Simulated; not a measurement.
**TiAl3: a sublattice displacement scan**

Aim: for TiAl3, measure how stiffly every Al atom is held.

Method: DFT r2SCAN, scalar-relativistic, plane waves, PAW.

1 further run of the same task is left out (set aside as unsound or not needed). Runs told in other sessions of the task aren't counted.

## 1. Starting point

The structure is cubic, space group Pm-3m (No. 221). The conventional cell has a = 3.956 Å, b = 3.956 Å, c = 3.956 Å, α = 90.00°, β = 90.00°, γ = 90.00°. Ti (site symmetry m-3m) has 12 Al at 2.80 Å in its first shell of neighbours. Around Al (site symmetry 4/mmm) lie 4 Ti at 2.80 Å and 8 Al at 2.80 Å.

As a file:

```cif
data_structure
_symmetry_space_group_name_H-M 'P 1'
_symmetry_Int_Tables_number 1
_cell_length_a 3.9557
_cell_length_b 3.9557
_cell_length_c 3.9557
_cell_angle_alpha 90.000
_cell_angle_beta 90.000
_cell_angle_gamma 90.000
_cell_volume 61.90
loop_
_atom_site_label
_atom_site_type_symbol
_atom_site_fract_x
_atom_site_fract_y
_atom_site_fract_z
_atom_site_occupancy
Ti1 Ti 0.00000 0.00000 0.00000 1
Al1 Al 0.50000 0.50000 0.00000 1
Al2 Al 0.50000 0.00000 0.50000 1
Al3 Al 0.00000 0.50000 0.50000 1
```

It goes back to an entry of the Materials Project, which need not be the stable form.

It is the result of an earlier relaxation at this level (volume 15.47 Å³/atom; gap on the mesh: none (metal)).

## 2. Zero of energy

Reference values: F = -4127.2630 eV; pressure 0.04 GPa; largest force 0.000 eV/Å; gap on the mesh none (metal). It was computed beforehand with the settings of the runs below.

## 3. The scan: a sublattice displacement scan

Every Al atom is moved by x along the Cartesian unit vector (-1.000, 0.000, 0.000); the cell and all other atoms stay fixed. Forces below are components along that vector, summed over the moved atoms.

## 4. At x = -0.500 Å

Contents of input.yaml:

```yaml
crystal:
  lattice:
    - [3.95567125, 0.0, 0.0]
    - [0.0, 3.95567125, 0.0]
    - [0.0, 0.0, 3.95567125]
  atoms:
    - { symbol: Ti, position: [0.0, 0.0, 0.0] }
    - { symbol: Al, position: [0.6264007973, 0.5, 0.0] }
    - { symbol: Al, position: [0.6264007973, 0.0, 0.5] }
    - { symbol: Al, position: [0.1264007973, 0.5, 0.5] }
basis:
  ecutwfc: 500
kpoints:
  mp_grid: { grid: [12, 12, 12] }
hamiltonian:
  xc: r2scan
scf:
  occupations: { method: gaussian, width: 0.15 }
output:
  forces: true
  stress: true
  eigenvalues: true
```

Command:

```
$ dft run input.yaml --threads 1 --pin off --max-ram 2560MiB --backend cpu --events-out ev --progress --plain --runs-dir out
```

What it wrote (excerpt; [...] marks lines left out):

```text
Warning: RAYON_NUM_THREADS=1 ignored (pool sized by the plan → 1); use --threads N
[...]
Pseudopotentials: kind: paw
Pseudopotential: Ti, paw, valence charge 12, recommended cutoff 500 eV (meta_gga), Ti.paw
Pseudopotential: Al, paw, valence charge 3, recommended cutoff 500 eV (meta_gga), Al.paw
Functional definition: r2SCAN
[...]
Crystal: 4 atoms, lattice volume = 61.896 Å³
Basis set: ecut = 500 eV, 1575 PW (Γ), exchange–correlation on 120×120×120 points (64 copies of the dense FFT grid, shifted against one another)
Bands: 15, of which v1, the nominal top of the filled ones, is band 11 counted from 1 (10 counted from 0)
Symmetry: 8 space group operations
Space group: P4mm (ITA 99), of the structure as read, at distance tolerance 4.0e-5 Å
k-points: 196 of 1728 (time reversal used)
[...]
SCF iter   1: F=—  HF=-4125.931274 eV  |F-HF|=—  |Δ(HF+E_count)|=         —  Δρ=1.02e-2  dr2=7.19e-2  dr2_τ=3.81e-2  ethr=1.77e-3  ⟨swp⟩=5.4  Hψ=16987  notcnv=0
[...]
SCF iter   7: F=-4125.995868 eV  HF=-4125.995868 eV  |F-HF|=2.14e-8  |Δ(HF+E_count)|=   1.42e-7  Δρ=6.43e-6  dr2=2.04e-8  dr2_τ=1.05e-9  ethr=4.76e-10  ⟨swp⟩=4.9  Hψ=12286  notcnv=0
the search or the solves at the SCF's close seem to have found levels that the self-consistency loop had missed (the run counts 1). By its estimate they hold under 1e-12 electrons; where the run keeps them, the occupations were computed again with them
[...]
SCF converged after 7 iterations
Free energy (F): -4125.995868 eV
[...]
E sigma→0 (E₀):  -4125.985689 eV
Entropy (-TS):   -0.020357 eV (-5.089 meV/atom)
Fermi energy:    10.369641 eV
[...]
--- Forces (eV/Å), atoms counted from 1 ---
  atom   1  Ti     5.19446574    -0.00000000     0.00000000
  atom   2  Al    -2.28138687     0.00000000     0.00000000
  atom   3  Al    -2.28138687     0.00000000     0.00000000
  atom   4  Al    -0.63166966    -0.00000000     0.00000000
[...]
--- Stress (GPa, compression-positive) ---
        9.282954       0.000000       0.000000
        0.000000       7.549143       0.000000
        0.000000       0.000000       7.549143
  P = ⅓ Tr σ = 8.1271 GPa (81.271 kbar)
--- Band table (eV; the first three rows and the last of 196) ---
  k-point 0: bands = ["-48.6845", "-23.9852", "-23.9852", "-23.9681", "-0.9541", "7.0457", "7.1286", "8.0333", "8.0333", "8.7382", "10.5817", "10.6734", "10.6734", "11.1728", "14.4016"]
[...]
```

Wall time 83 s (1 thread of Intel Xeon at 2.50GHz (Skylake/Cascade Lake), shared host); peak memory 0.65 GiB.

## 5. Point x = 0.375 Å

Edit input.yaml of step 4 so:

```diff
@@ -7,5 +7,5 @@
     - { symbol: Ti, position: [0.0, 0.0, 0.0] }
-    - { symbol: Al, position: [0.6264007973, 0.5, 0.0] }
-    - { symbol: Al, position: [0.6264007973, 0.0, 0.5] }
-    - { symbol: Al, position: [0.1264007973, 0.5, 0.5] }
+    - { symbol: Al, position: [0.405199402, 0.5, 0.0] }
+    - { symbol: Al, position: [0.405199402, 0.0, 0.5] }
+    - { symbol: Al, position: [-0.094800598, 0.5, 0.5] }
 basis:
```

Command:

```
$ dft run input.yaml --threads 1 --pin off --max-ram 2560MiB --backend cpu --events-out ev --progress --plain --runs-dir out
```

What it wrote (excerpt; [...] marks lines left out):

```text
Warning: RAYON_NUM_THREADS=1 ignored (pool sized by the plan → 1); use --threads N
[...]
[... 4 set-up lines as earlier in the session ...]
[...]
Crystal: 4 atoms, lattice volume = 61.896 Å³
Basis set: ecut = 500 eV, 1575 PW (Γ), exchange–correlation on 120×120×120 points (64 copies of the dense FFT grid, shifted against one another)
Bands: 15, of which v1, the nominal top of the filled ones, is band 11 counted from 1 (10 counted from 0)
[... 2 set-up lines as earlier in the session ...]
k-points: 196 of 1728 (time reversal used)
[...]
SCF converged after 7 iterations
Free energy (F): -4126.557821 eV
[...]
E sigma→0 (E₀):  -4126.546530 eV
Entropy (-TS):   -0.022582 eV (-5.645 meV/atom)
Fermi energy:    10.434296 eV
[...]
--- Forces (eV/Å), atoms counted from 1 ---
  atom   1  Ti    -3.80805666     0.00000000     0.00000000
  atom   2  Al     1.66601732     0.00000000     0.00000000
  atom   3  Al     1.66601732    -0.00000000     0.00000000
  atom   4  Al     0.47599676     0.00000000     0.00000000
[...]
--- Stress (GPa, compression-positive) ---
        5.585492       0.000000       0.000000
        0.000000       4.256302       0.000000
        0.000000       0.000000       4.256302
  P = ⅓ Tr σ = 4.6994 GPa (46.994 kbar)
--- Band table (eV; the first three rows and the last of 196) ---
  k-point 0: bands = ["-48.7420", "-24.0203", "-24.0203", "-24.0139", "-0.9631", "7.1321", "7.2107", "8.0721", "8.0721", "8.5087", "10.6256", "10.6693", "10.6693", "11.1792", "14.6003"]
[...]
```

It took 62 s on 1 thread of Intel Xeon at 2.50GHz (Skylake/Cascade Lake), shared host; peak memory 0.64 GiB.

## 6. At x = -0.250 Å

Edit input.yaml of step 5 so:

```diff
@@ -7,5 +7,5 @@
     - { symbol: Ti, position: [0.0, 0.0, 0.0] }
-    - { symbol: Al, position: [0.405199402, 0.5, 0.0] }
-    - { symbol: Al, position: [0.405199402, 0.0, 0.5] }
-    - { symbol: Al, position: [-0.094800598, 0.5, 0.5] }
+    - { symbol: Al, position: [0.5632003987, 0.5, 0.0] }
+    - { symbol: Al, position: [0.5632003987, 0.0, 0.5] }
+    - { symbol: Al, position: [0.0632003987, 0.5, 0.5] }
 basis:
```

Command:

```
$ dft run input.yaml --threads 1 --pin off --max-ram 2560MiB --backend cpu --events-out ev --progress --plain --runs-dir out
```

What it wrote (excerpt; [...] marks lines left out):

```text
Warning: RAYON_NUM_THREADS=1 ignored (pool sized by the plan → 1); use --threads N
[...]
[... 4 set-up lines as earlier in the session ...]
[...]
Crystal: 4 atoms, lattice volume = 61.896 Å³
Basis set: ecut = 500 eV, 1575 PW (Γ), exchange–correlation on 120×120×120 points (64 copies of the dense FFT grid, shifted against one another)
Bands: 15, of which v1, the nominal top of the filled ones, is band 11 counted from 1 (10 counted from 0)
[... 2 set-up lines as earlier in the session ...]
k-points: 196 of 1728 (time reversal used)
[...]
SCF converged after 7 iterations
Free energy (F): -4126.951332 eV
[...]
E sigma→0 (E₀):  -4126.938626 eV
Entropy (-TS):   -0.025413 eV (-6.353 meV/atom)
Fermi energy:    10.486974 eV
[...]
--- Forces (eV/Å), atoms counted from 1 ---
  atom   1  Ti     2.50116673    -0.00000000     0.00000000
  atom   2  Al    -1.09610262     0.00000000     0.00000000
  atom   3  Al    -1.09610262     0.00000000     0.00000000
  atom   4  Al    -0.30893863     0.00000000     0.00000000
[...]
--- Stress (GPa, compression-positive) ---
        2.586075       0.000000       0.000000
        0.000000       1.923445       0.000000
        0.000000       0.000000       1.923445
  P = ⅓ Tr σ = 2.1443 GPa (21.443 kbar)
--- Band table (eV; the first three rows and the last of 196) ---
  k-point 0: bands = ["-48.7893", "-24.0522", "-24.0522", "-24.0512", "-0.9693", "7.2198", "7.2716", "8.1046", "8.1046", "8.3182", "10.6493", "10.6660", "10.6660", "11.1827", "14.8081"]
[...]
```

Wall time 59 s (1 thread of Intel Xeon at 2.50GHz (Skylake/Cascade Lake), shared host); peak memory 0.64 GiB.

## 7. All points together

All points in order; energies are free energies above the reference cell:

```
 x (Å)  ΔE (meV/cell)  force on the moved atoms (eV/Å)  pressure (GPa)
-0.500         1267.2                            5.195             8.1
-0.250          311.7                            2.501             2.1
 0.000            0.0                            0.000             0.0
 0.375          705.2                           -3.808             4.7
```

## 8. Results

```
                                                        quantity                                       value
force constant along x, from the points at -0.250, 0 and 0.375 Å  10.06 eV/Å² for the 3 moved atoms together
```

In words: Near the site the force constant is 10.06 eV/Å² for the 3 atoms together, 3.35 on average. The step of 0.38 Å is wide, so anharmonic terms mix in. No sampled point lies below the undisturbed cell.
